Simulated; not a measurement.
Si2Ru:

```xyz
3
Lattice="0.0000 2.8413 2.8413 2.8413 0.0000 2.8413 2.8413 2.8413 0.0000" Properties=species:S:1:pos:R:3 pbc="T T T"
Ru    0.0000    0.0000    0.0000
Si    4.2619    4.2619    4.2619
Si    1.4206    1.4206    1.4206
```

The cell comes from a database or a generator and needn't be the stable form of this composition.

| Property | Result |
| --- | --- |
| Program | unnamed code |
| Task | relaxation of cell and atoms |
| Functional | revPBE |
| Dispersion | D3(BJ) |
| Potentials or basis | built-in PAW |
| Cutoff | 420 eV (not typed: the program's choice for these potentials) |
| k mesh | 8 × 8 × 8 |
| Occupations | fermi-dirac, width 0.05 eV |
| Spin | no spin polarisation |

At the start: volume 15.29 Å³/atom.

Q: Where does the relaxation end?

A: It ends after 4 steps and the volume is 14.55 Å³/atom (-4.9 %); space group Fm-3m (No. 225, to 0.05 Å).

Step by step:
```tsv
step	energy change (eV)	largest force (eV/Å)	volume (Å³)
1	0.0000	0.0000	45.88
2	-0.0641	0.0000	43.52
3	-0.0642	0.0000	43.65
4	-0.0636	0.0000	43.65
```

Final structure:
```cif
data_structure
_symmetry_space_group_name_H-M 'P 1'
_symmetry_Int_Tables_number 1
_cell_length_a 3.9520
_cell_length_b 3.9520
_cell_length_c 3.9520
_cell_angle_alpha 60.000
_cell_angle_beta 60.000
_cell_angle_gamma 60.000
_cell_volume 43.65
loop_
_atom_site_label
_atom_site_type_symbol
_atom_site_fract_x
_atom_site_fract_y
_atom_site_fract_z
_atom_site_occupancy
Ru1 Ru 0.00000 0.00000 0.00000 1
Si1 Si 0.75000 0.75000 0.75000 1
Si2 Si 0.25000 0.25000 0.25000 1
```

Caveat: the plane-wave basis is chosen anew once the cell has moved, so the energies of steps on either side of that aren't comparable; pairwise dispersion overbinds metals, which lowers pressure and volume; the PAW data sets come from PBE, with cores solved anew for the run's functional, which leaves a small shift of forces and pressure.

Run time: the revPBE+D3(BJ) cell relaxation behind this (3 atoms in its input) took 3.4 s on 2 threads of Arm Neoverse V1, with a peak memory of 0.32 GiB. Command: `dft run input.yaml --threads 2 --pin off --max-ram 5632MiB --backend cpu --events-out ev --progress --plain --runs-dir out`. The host was shared, and the program was a development build.
